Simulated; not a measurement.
# La2TiP3: from a guess to a relaxed structure, part 3 of 4

The task: take a trial cell of La2TiP3 to zero force and stress.

DFT PBE, scalar-relativistic, plane waves, PAW. The steps go on from the part before.

### 5 Final relaxation

The end of the coarse run is made exact in the group found at a tolerance of 0.06 Å and reduced to its primitive cell.

input.yaml reads:

```yaml
crystal:
  lattice:
    - [6.5474676012, 0.0, 0.0]
    - [-3.2737338006, 5.6702732731, 0.0]
    - [0.0, 0.0, 4.3624558054]
  atoms:
    - { symbol: La, position: [0.6666666667, 0.3333333333, 0.0] }
    - { symbol: La, position: [0.3333333333, 0.6666666667, 0.0] }
    - { symbol: Ti, position: [0.0, 0.0, 0.0], spin: 2.39 }
    - { symbol: P, position: [0.5, 0.5, 0.5] }
    - { symbol: P, position: [0.5, 0.0, 0.5] }
    - { symbol: P, position: [0.0, 0.5, 0.5] }
basis:
  ecutwfc: 420
kpoints:
  mp_grid: { grid: [6, 6, 10] }
hamiltonian:
  xc: pbe
scf:
  occupations: { method: gaussian, width: 0.1 }
output:
  forces: true
  stress: true
  eigenvalues: true
  populations: true
  write_density: true
  write_potential: true
  elf: true
  volumetric_format: npy
magnetization:
  spin_polarized: true
relax:
  adjacent_minimum: "off"
  f_tol: 0.01
  max_steps: 80
  cell: { stress_tol: 0.05 }
```

Run with:

```console
dft run input.yaml --threads 1 --pin off --max-ram 2048MiB --backend cpu --events-out ev --progress --plain --runs-dir out
```

The log of the run:

```text
Warning: where an SCF of this run starts from atoms to list the orders of its open shells, Ti (site 2, from 0) starts with 2.00 μB on its 3d shell, in the place of the 2.39 μB that the deck gives it: its open shells can hold no more by Hund's first rule. To start from spheres of the given moment, type scf.initial_density.shell_occupations: []
Warning: RAYON_NUM_THREADS=1 ignored (pool sized by the plan → 1); use --threads N
La: projections on atomic orbitals take those of the free atom [Kr 4d10] 4f0 5s2 5p6 5d1 6s2, of charge +0.00 (hamiltonian.pseudopotentials.projection_atoms); the dataset's partial waves leave at most 1.9e-5 of an orbital's norm unspanned inside its sphere
Engine: dft, aarch64-unknown-linux-gnu
Pseudopotentials: kind: paw
Pseudopotential: La, paw, valence charge 11, recommended cutoff 420 eV (normal), La.paw
Pseudopotential: Ti, paw, valence charge 12, recommended cutoff 420 eV (normal), Ti.paw
Pseudopotential: P, paw, valence charge 5, recommended cutoff 420 eV (normal), P.paw
Functional definition: PBE
  parameter kappa = 0.804
  parameter beta = 0.06672455060314922
  exchange = pbe_x(kappa = kappa, mu = beta*pi^2/3)
  correlation = pbe_c(beta = beta)
Crystal: 6 atoms, lattice volume = 161.960 Å³
Basis set: ecut = 420 eV, 3099 PW (Γ), exchange–correlation on 90×90×60 points (8 copies of the dense FFT grid, shifted against one another)
Bands: 32, of which v1, the nominal top of the filled ones, is band 25 counted from 1 (24 counted from 0)
Symmetry: 24 space group operations
Space group: P6/mmm (ITA 191), of the structure as read, at distance tolerance 5.5e-5 Å
Magnetic group: BNS 191.233 (UNI 1463), of the structure as read, at distance tolerance 5.5e-5 Å
k-points: 42 of 360
Non-local potential: La, projectors of the file, l = 0: 3, l = 1: 2, l = 2: 2, l = 3: 3
Non-local potential: Ti, projectors of the file, l = 0: 3, l = 1: 2, l = 2: 3, l = 3: 1
Non-local potential: P, projectors of the file, l = 0: 2, l = 1: 2, l = 2: 2
PAW form: soft (Blöchl's): semilocal exchange-correlation on the pseudo side does not see the compensation charge
PAW one-centre angular grid: La, 590 points (default); XC on 64 Gauss nodes
PAW one-centre angular grid: Ti, 590 points (default); XC on 64 Gauss nodes
PAW one-centre angular grid: P, 110 points (default); XC on 64 Gauss nodes
Initial density: superposition of atomic densities (chi_scale 0.1, normalization cell, long waves kept (reshape's long-wave potential 0.00 eV rms))
Starting moments: Σ|m| = 2.39 μB on 1 of 6 sites
Initial wavefunctions: pseudopotential atomic-orbital guess
Functional: x = pbe(κ = 0.804, μ = 0.2195149727645171), c = pbe(β = 0.06672455060314922)
SCF iter   1: F=—  HF=-17268.270634 eV  |F-HF|=—  |Δ(HF+E_count)|=         —  Δρ=6.24e-2 (↑6.24e-2 ↓2.04e-2)  dr2=3.39e1  dr2_m=1.05e0  M=1.593 μB ∫|m|=1.593 μB  β_m=0.30  ethr=3.10e-3  ⟨swp⟩=7.4  Hψ=13379  notcnv=0
Mixer restart at iter 1: flushing history
preconditioner: auto → Kerker (q_TF=auto, 2.235 Å⁻¹)  [metal: Δε(μ)=0.002 eV  Ē_g=9.106 eV  σ=0.100 eV  W_gap=0.01  n_scr=32 (ndim 8)  ℏωp=17.7 eV  f_vac=0.000  D(μ)=6.03/eV (n_scr^D=44)]
spin=Collinear: Kerker preconditioning applied to the charge; magnetization (m = ρ↑ − ρ↓) channel mixes plain (no charge-response kernel on spin).
SCF iter   2: F=—  HF=-17268.827212 eV  |F-HF|=—  |Δ(HF+E_count)|=   5.57e-1  Δρ=1.88e-2 (↑1.88e-2 ↓1.51e-2)  dr2=7.39e0  dr2_m=3.73e-2  M=1.680 μB ∫|m|=1.728 μB  β_m=0.36  ethr=3.10e-3  ⟨swp⟩=10.4  Hψ=15113  notcnv=0  defer=166
SCF iter   3: F=—  HF=-17267.830081 eV  |F-HF|=—  |Δ(HF+E_count)|=   9.97e-1  Δρ=1.31e-2 (↑1.31e-2 ↓1.01e-2)  dr2=2.61e0  dr2_m=2.53e-2  M=1.909 μB ∫|m|=1.950 μB  β_m=0.59  ethr=3.10e-3  ⟨swp⟩=6.8  Hψ=7068  notcnv=0  defer=130
SCF iter   4: F=—  HF=-17267.482730 eV  |F-HF|=—  |Δ(HF+E_count)|=   3.47e-1  Δρ=1.05e-2 (↑1.05e-2 ↓2.93e-3)  dr2=4.12e-1  dr2_m=3.99e-2  M=2.369 μB ∫|m|=2.424 μB  β_m=0.77  ethr=3.10e-3  ⟨swp⟩=5.1  Hψ=6978  notcnv=0  defer=122
SCF iter   5: F=—  HF=-17267.600362 eV  |F-HF|=—  |Δ(HF+E_count)|=   1.18e-1  Δρ=5.47e-3 (↑5.47e-3 ↓2.17e-3)  dr2=7.00e-2  dr2_m=1.74e-2  M=2.629 μB ∫|m|=2.696 μB  β_m=0.88  ethr=8.41e-4  ⟨swp⟩=5.3  Hψ=5326  notcnv=0  defer=117
SCF iter   6: F=—  HF=-17267.640074 eV  |F-HF|=—  |Δ(HF+E_count)|=         —  Δρ=1.50e-3 (↑1.50e-3 ↓8.87e-4)  dr2=5.18e-3  dr2_m=1.63e-3  M=2.894 μB ∫|m|=2.980 μB  β_m=0.88  ethr=1.43e-4  ⟨swp⟩=4.5  Hψ=6530  notcnv=0  defer=111
Mixer restart at iter 6: flushing history
SCF iter   7: F=—  HF=-17267.644085 eV  |F-HF|=—  |Δ(HF+E_count)|=   4.01e-3  Δρ=5.92e-4 (↑5.92e-4 ↓4.96e-4)  dr2=8.30e-4  dr2_m=2.58e-4  M=2.954 μB ∫|m|=3.052 μB  β_m=0.94  ethr=1.06e-5  ⟨swp⟩=3.6  Hψ=6217  notcnv=0  defer=109
SCF iter   8: F=—  HF=-17267.645906 eV  |F-HF|=—  |Δ(HF+E_count)|=   1.82e-3  Δρ=3.75e-4 (↑3.75e-4 ↓2.23e-4)  dr2=3.22e-4  dr2_m=8.87e-5  M=3.000 μB ∫|m|=3.107 μB  β_m=0.97  ethr=1.69e-6  ⟨swp⟩=2.8  Hψ=5252  notcnv=0  defer=106
SCF iter   9: F=—  HF=-17267.646453 eV  |F-HF|=—  |Δ(HF+E_count)|=   5.47e-4  Δρ=2.87e-4 (↑2.87e-4 ↓6.66e-5)  dr2=2.60e-4  dr2_m=2.73e-5  M=3.031 μB ∫|m|=3.144 μB  β_m=0.87  ethr=6.57e-7  ⟨swp⟩=3.5  Hψ=5498  notcnv=0  defer=103
SCF iter  10: F=—  HF=-17267.646475 eV  |F-HF|=—  |Δ(HF+E_count)|=   2.18e-5  Δρ=6.48e-5 (↑6.48e-5 ↓4.39e-5)  dr2=1.24e-5  dr2_m=2.01e-6  M=3.036 μB ∫|m|=3.150 μB  β_m=0.94  ethr=5.31e-7  ⟨swp⟩=2.0  Hψ=3068  notcnv=0  defer=103
SCF iter  11: F=—  HF=-17267.646495 eV  |F-HF|=—  |Δ(HF+E_count)|=   1.95e-5  Δρ=5.78e-5 (↑5.78e-5 ↓1.47e-5)  dr2=8.84e-6  dr2_m=1.46e-6  M=3.044 μB ∫|m|=3.158 μB  β_m=0.97  ethr=2.53e-8  ⟨swp⟩=2.9  Hψ=5225  notcnv=0  defer=103
SCF iter  12: F=—  HF=-17267.646498 eV  |F-HF|=—  |Δ(HF+E_count)|=   3.03e-6  Δρ=3.12e-5 (↑3.12e-5 ↓6.95e-6)  dr2=2.75e-6  dr2_m=4.02e-7  M=3.045 μB ∫|m|=3.160 μB  β_m=0.98  ethr=1.80e-8  ⟨swp⟩=2.1  Hψ=3206  notcnv=0  defer=103
SCF iter  13: F=—  HF=-17267.646498 eV  |F-HF|=—  |Δ(HF+E_count)|=   5.56e-7  Δρ=3.39e-6 (↑3.39e-6 ↓2.81e-6)  dr2=2.41e-8  dr2_m=1.01e-8  M=3.046 μB ∫|m|=3.161 μB  β_m=0.99  ethr=5.61e-9  ⟨swp⟩=2.7  Hψ=4832  notcnv=0  defer=102
SCF iter  14: F=—  HF=-17267.646498 eV  |F-HF|=—  |Δ(HF+E_count)|=   5.41e-8  Δρ=2.91e-6 (↑2.91e-6 ↓1.04e-6)  dr2=2.21e-8  dr2_m=4.17e-9  M=3.046 μB ∫|m|=3.162 μB  β_m=1.00  ethr=4.91e-11  ⟨swp⟩=3.3  Hψ=5482  notcnv=0  defer=102
iter 15 did not close the SCF: its close was put off until two iterations running show no level that it waits for move by more than its bar (scf_convergence_deferred on its scf_iter line)
SCF iter  15: F=-17267.646498 eV  HF=-17267.646498 eV  |F-HF|=9.73e-9  |Δ(HF+E_count)|=   1.30e-8  Δρ=1.94e-6 (↑1.94e-6 ↓3.96e-7)  dr2=1.15e-8  dr2_m=1.58e-9  M=3.046 μB ∫|m|=3.162 μB  β_m=1.00  ethr=4.52e-11  ⟨swp⟩=21.1  Hψ=27112  notcnv=0
iter 16 did not close the SCF: its close was put off until two iterations running show no level that it waits for move by more than its bar (scf_convergence_deferred on its scf_iter line)
SCF iter  16: F=-17267.646498 eV  HF=-17267.646498 eV  |F-HF|=4.00e-11  |Δ(HF+E_count)|=  3.38e-10  Δρ=1.15e-7 (↑1.15e-7 ↓5.37e-8)  dr2=5.88e-11  dr2_m=6.87e-12  M=3.046 μB ∫|m|=3.162 μB  β_m=1.00  ethr=2.35e-11  ⟨swp⟩=6.6  Hψ=15008  notcnv=0
SCF iter  17: F=-17267.646498 eV  HF=-17267.646498 eV  |F-HF|=3.64e-12  |Δ(HF+E_count)|=  2.18e-11  Δρ=6.12e-8 (↑6.12e-8 ↓2.14e-8)  dr2=1.01e-11  dr2_m=2.02e-12  M=3.046 μB ∫|m|=3.162 μB  ethr=1.00e-12  ⟨swp⟩=5.5  Hψ=11897  notcnv=0
SCF 1 converged in 17 iterations: F = -17267.646498 eV  dr2 = 1.01e-11
relax step   1: F+E_penalty+E_count = -17267.64649831 eV  Δ(F+E_penalty+E_count) = +0.000e0 eV  max|allowed force component| = 3.797e-17 eV/Å  Δτ_max = 0.0000 Å  P = +0.997 GPa  Ω = 161.960 Å³  (17 SCF iters, accepted)
[... from here on, the SCF cycles and remarks between the steps are left out ...]
relax step   2: F+E_penalty+E_count = -17267.65930531 eV  Δ(F+E_penalty+E_count) = -1.281e-2 eV  max|allowed force component| = 2.178e-17 eV/Å  Δτ_max = 0.0000 Å  P = -0.238 GPa  Ω = 166.106 Å³  energy of the carried Pulay correction = -2.863e-4 eV  (9 SCF iters, dr2 threshold 6.00e-7 eV, accepted)
relax step   3: F+E_penalty+E_count = -17267.67340367 eV  Δ(F+E_penalty+E_count) = -1.410e-2 eV  max|allowed force component| = 4.337e-18 eV/Å  Δτ_max = 0.0000 Å  P = -0.185 GPa  Ω = 167.742 Å³  energy of the carried Pulay correction = -3.869e-4 eV  (11 SCF iters, dr2 threshold 6.00e-7 eV, accepted)
relax step   4: F+E_penalty+E_count = -17267.69116650 eV  Δ(F+E_penalty+E_count) = -1.776e-2 eV  max|allowed force component| = 8.577e-18 eV/Å  Δτ_max = 0.0000 Å  P = +0.223 GPa  Ω = 174.628 Å³  energy of the carried Pulay correction = -7.923e-4 eV  (13 SCF iters, dr2 threshold 6.00e-7 eV, accepted)
relax step   5: F+E_penalty+E_count = -17267.69960618 eV  Δ(F+E_penalty+E_count) = -8.440e-3 eV  max|allowed force component| = 1.022e-17 eV/Å  Δτ_max = 0.0000 Å  P = -0.023 GPa  Ω = 171.126 Å³  energy of the carried Pulay correction = -5.899e-4 eV  (10 SCF iters, dr2 threshold 6.00e-7 eV, accepted)
relax step   6: F+E_penalty+E_count = -17267.70348601 eV  Δ(F+E_penalty+E_count) = -3.880e-3 eV  max|allowed force component| = 7.324e-18 eV/Å  Δτ_max = 0.0000 Å  P = +0.016 GPa  Ω = 172.599 Å³  energy of the carried Pulay correction = -6.773e-4 eV  (13 SCF iters, dr2 threshold 3.55e-7 eV, accepted)
relax step   7: F+E_penalty+E_count = -17267.70567271 eV  Δ(F+E_penalty+E_count) = -2.187e-3 eV  max|allowed force component| = 4.036e-18 eV/Å  Δτ_max = 0.0000 Å  P = +0.045 GPa  Ω = 172.599 Å³  stress off target by 6.94e-2 GPa  SCF on the basis re-selected at this cell (its energy is not comparable with the rows above)  (11 SCF iters)
relax step   8: F+E_penalty+E_count = -17267.70581200 eV  Δ(F+E_penalty+E_count) = -1.393e-4 eV  max|allowed force component| = 2.082e-17 eV/Å  Δτ_max = 0.0000 Å  P = +0.005 GPa  Ω = 173.010 Å³  energy of the carried Pulay correction = -2.711e-5 eV  (9 SCF iters, dr2 threshold 1.21e-8 eV, accepted)
relax step   9: F+E_penalty+E_count = -17267.70584139 eV  Δ(F+E_penalty+E_count) = -2.939e-5 eV  max|allowed force component| = 2.014e-17 eV/Å  Δτ_max = 0.0000 Å  P = +0.005 GPa  Ω = 173.010 Å³  stress off target by 9.07e-3 GPa  SCF on the basis re-selected at this cell (its energy is not comparable with the rows above)  (7 SCF iters)
basis re-selected at this cell: Δ(F+E_penalty+E_count) = -2.939e-5 eV, ΔP = -0.000 GPa vs the last step (what re-selecting the basis moved, of the pressure what is left beyond the Pulay correction that the steps carried, after the strain that the cell walked since its last selection, with what the two solves' SCF thresholds leave and, on support functions, any second-order correction that the steps lacked; it is no measure of the basis error at this ecutwfc). This SCF's stress stands 9.07e-3 GPa from its target on what of the cell is left free (relax.cell.stress_tol is 5.00e-2 GPa) and its largest allowed force component is 2.01e-17 eV/Å (relax.f_tol is 1.00e-2 eV/Å): within both
SCF converged after 7 iterations
Magnetization: 2.8146 μB (25.9073 up, 23.0927 down)
Absolute magnetization: 3.1422 μB (∫|ρ↑−ρ↓|, with the PAW one-centre terms)
Spin contamination: 0.1587 ħ² per cell (⟨S²⟩ above its minimum at these occupations)
Per-site moments (μB) at R_I (Å): [(0.02883663399412792, 1.1925649142689885), (0.02883663399412785, 1.1925649142689885), (2.448953805222476, 1.6451555312844597), (-0.03105648758175262, 1.192564914268989), (-0.03105648758175262, 1.1925649142689885), (-0.031056487581752654, 1.1925649142689885)]
Free energy (F): -17267.705841 eV
Harris-Foulkes:  -17267.705841 eV  (|F-HF|=2.91e-11)
Internal energy: -17267.662710 eV  (E = F + TS)
E sigma→0 (E₀):  -17267.684276 eV
Entropy (-TS):   -0.043132 eV (-7.189 meV/atom)
Fermi energy:    7.466913 eV
--- Per-component energies (eV) ---
  E_band       = -341.741622
  E_kinetic    = 861.602809
  E_local      = -2236.491247  (includes V_loc(G=0)·N_el)
  E_nonlocal   = 308.303343
  E_hartree    = 821.487474
  E_xc         = -556.066459
  E_vxc        = -593.179510  (∫ρ·V_xc dr)
  E_paw        = -13591.741838  (= ΣΔE_a)
  E_vpaw       = -324.952264  (= ΣTr[D̂ρ^β])
  E_aug_tail   = 0.000140  (compensation charges beyond the density's cutoff)
  E_ewald      = -2874.756931
  E_smearing   = -0.043132  (= −TS)
  E_closure    = 0.000000  (closes the sum)
  Σ components = -17267.705841   (vs F -17267.705841, Δ=0.00e0)
--- Forces (eV/Å), atoms counted from 1 ---
  atom   1  La    -0.00000000     0.00000000     0.00000000
  atom   2  La    -0.00000000    -0.00000000    -0.00000000
  atom   3  Ti     0.00000000    -0.00000000     0.00000000
  atom   4  P      0.00000000     0.00000000     0.00000000
  atom   5  P     -0.00000000     0.00000000     0.00000000
  atom   6  P      0.00000000     0.00000000     0.00000000
  max |Σ_I F_I| component: 4.63e-18 eV/Å
--- Stress (GPa, compression-positive) ---
        0.009073       0.000000       0.000000
        0.000000       0.009073       0.000000
        0.000000       0.000000      -0.003645
  P = ⅓ Tr σ = 0.0048 GPa (0.048 kbar)
--- Band table (eV; the first three rows and the last of 84) ---
  k-point 0 ↑: bands = ["-50.5802", "-26.9731", "-26.8284", "-26.8284", "-24.0657", "-24.0059", "-8.3065", "-8.3065", "-7.8346", "-7.8004", "-7.8004", "-7.6844", "-2.4673", "-0.5755", "-0.5755", "3.5464", "4.9485", "4.9485", "5.5530", "5.6002", "5.6002", "6.5915", "7.3101", "7.3101", "7.3795", "7.7635", "7.7635", "7.8519", "7.8519", "8.1765", "8.8335", "9.6609"]
[... 3 lines left out ...]
--- Relaxed structure (7 steps of the walk, 7 accepted, 2 SCFs on fresh bases) ---
  F+E_penalty+E_count = -17267.70584139 eV   max|allowed force component| = 2.014e-17 eV/Å   (the final SCF, on the basis selected at the relaxed cell)
  cell:  # Å, volume = 173.0096 Å³
    - [6.90786173706098, 0.0, 0.0]
    - [-3.45393086853049, 5.982383750125308, 0.0]
    - [0.0, 0.0, 4.186511254588253]
  atoms:
    - { symbol: La, position: [0.6666666666666667, 0.33333333333333326, 0.0] }
    - { symbol: La, position: [0.3333333333333333, 0.6666666666666667, 0.0] }
    - { symbol: Ti, position: [3.3975049374754443e-34, 3.809311873789829e-35, 0.0] }
    - { symbol: P, position: [0.5, 0.49999999999999994, 0.5] }
    - { symbol: P, position: [0.5, -6.097257705106314e-35, 0.5] }
    - { symbol: P, position: [-2.7755575615628914e-17, 0.49999999999999994, 0.5] }
--- Löwdin populations: 6 sites ---
  site symbol       q [e]    m [muB]
     0     La     11.0104     0.1186
     1     La     11.0104     0.1186
     2     Ti     11.2750     2.6718
     3      P      5.1705    -0.0501
     4      P      5.1705    -0.0501
     5      P      5.1705    -0.0501
  spilling = 0.003929 (of n_electrons = 49.000000)
```

Wall time 8.7 min (1 thread of Arm Neoverse V1, shared host); peak memory 0.71 GiB.

The steps of the relaxation:

```
step  energy from step 1 (eV/cell)  largest force component (eV/Å)  pressure (GPa)  volume (Å³)
   1                        0.0000                          0.0000            1.00       161.96
   2                       -0.0128                          0.0000           -0.24       166.11
   3                       -0.0269                          0.0000           -0.19       167.74
   4                       -0.0447                          0.0000            0.22       174.63
   5                       -0.0531                          0.0000           -0.02       171.13
   6                       -0.0570                          0.0000            0.02       172.60
   7                       -0.0592                          0.0000            0.04       172.60
   8                       -0.0593                          0.0000            0.01       173.01
   9                       -0.0593                          0.0000            0.00       173.01
```

Step 1 is the start. Steps 7, 9 each repeat the geometry before them on a plane-wave basis chosen anew, so the energy can jump there without any move.

|  | before | after | change |
| --- | --- | --- | --- |
| a (Å) | 6.547 | 6.908 | +5.5 % |
| b (Å) | 6.547 | 6.908 | +5.5 % |
| c (Å) | 4.362 | 4.187 | -4.0 % |
| volume (Å³/atom) | 26.99 | 28.83 | +6.8 % |
| shortest distance (Å) | 2.886 | 2.891 | +0.2 % |
| space group (0.01 Å) | P6/mmm | P6/mmm | same |

Forces and stress were held to the start's 24 operations: a distortion of lower symmetry was not tested.

By site:

```tsv
atom	moment in the atom's sphere (μB)	Löwdin electrons
La1	0.03	11.01
La2	0.03	11.01
Ti3	2.45	11.28
P4	-0.03	5.17
P5	-0.03	5.17
P6	-0.03	5.17
```

The Löwdin counts miss 0.19 of the 49 electrons, which the atomic orbitals do not span, so they are no charges.

Density in a lattice plane of the grid's cell (edges 6.91 and 6.91 Å, at 0.000 of the third edge), which holds La and Ti.

Ten even steps from ' ' (0.05 e/Å³) to '@' (10.33 e/Å³):
```
##==..                                    ..++##
::                                        ..::--
                                                
                  ......                        
              ..........                        
            ............                        
          ............                          
          ..........                            
          ........                              
                                                
                                ........        
                              ..........        
                            ............        
                          ............          
                          ..........            
                          ......                
                                                
::--::..                                        
####++..                                    ..==
@@%%==                                      ==%%
```
Columns run along the first of these edges and rows up along the second, over one cell in 24 and 20 even steps from the bottom left corner. Atoms in the plane (fractional): La at (0.67, 0.33), La at (0.33, 0.67), Ti at (0.00, 0.00).

ELF in the same plane.

Ten even steps from ' ' (0.00) to '@' (0.87):
```
==##**--::--::....          ......::--::==####==
##**--::--::..    ..........    ..::--::==##%%##
==--::::..    ::==++****++::..  ..::--::--++++++
::----..  ..==%%@@@@@@@@%%++..  ..::--::::::::::
--::..  ..++@@@@##**%%@@@@++..  ..::------::----
::..  ..==@@@@++....##@@%%--  ....::::::::::::::
....  ::##@@**..  ::%%@@++..  ..................
....  --%%@@##==++%%%%++..  ....              ..
......--##@@@@@@@@%%==..  ....  ..--====--..  ..
..    ::**@@@@%%**--..  ..  ..--**%%@@@@**::    
....  ..--====--..  ....  ..==%%@@@@@@@@##--....
....              ....  ..++%%%%++==##@@%%--  ..
....................  ..++@@%%::  ..**@@##::  ..
::::::::::::::::....  --%%@@##....++@@@@==..  ..
------::------::..  ..++@@@@%%**##@@@@++..  ..::
::::::::::::--::..  ..++%%@@@@@@@@%%==..  ..----
==++++++--::--::..  ..::++****++==::    ..::::--
####%%##==::--::..    ..........    ..::--::--**
====####==::--::......          ....::--::--**##
  --##**--::--::..................::--::--**##--
```
Columns run along the first of these edges and rows up along the second, over one cell in 24 and 20 even steps from the bottom left corner. Atoms in the plane (fractional): La at (0.67, 0.33), La at (0.33, 0.67), Ti at (0.00, 0.00).

Both are smooth fields of the valence electrons: close to the nuclei they are not physical.

Spin density (up less down) in a lattice plane of the grid's cell (edges 6.91 and 6.91 Å, at 0.000 of the third edge), which holds La and Ti.

Ten even steps from ' ' (0.00 e/Å³) to '@' (1.79 e/Å³):
```
**==::                                    ::==**
--..                                      ::----
                                          ......
                                                
                                                
                                                
                                                
                                                
                                                
                                                
                                                
                                                
                                                
                                                
                                                
                                                
  ......                                        
------::                                      ..
****==::                                    ::==
@@##==..                                  ..==##
```
Columns run along the first of these edges and rows up along the second, over one cell in 24 and 20 even steps from the bottom left corner. Atoms in the plane (fractional): La at (0.67, 0.33), La at (0.33, 0.67), Ti at (0.00, 0.00).

The highest ELF values outside the cores: 0.88 beside P, off the lines to its neighbours, 0.9 Å from P.

(Part 3 of 4 ends here.)
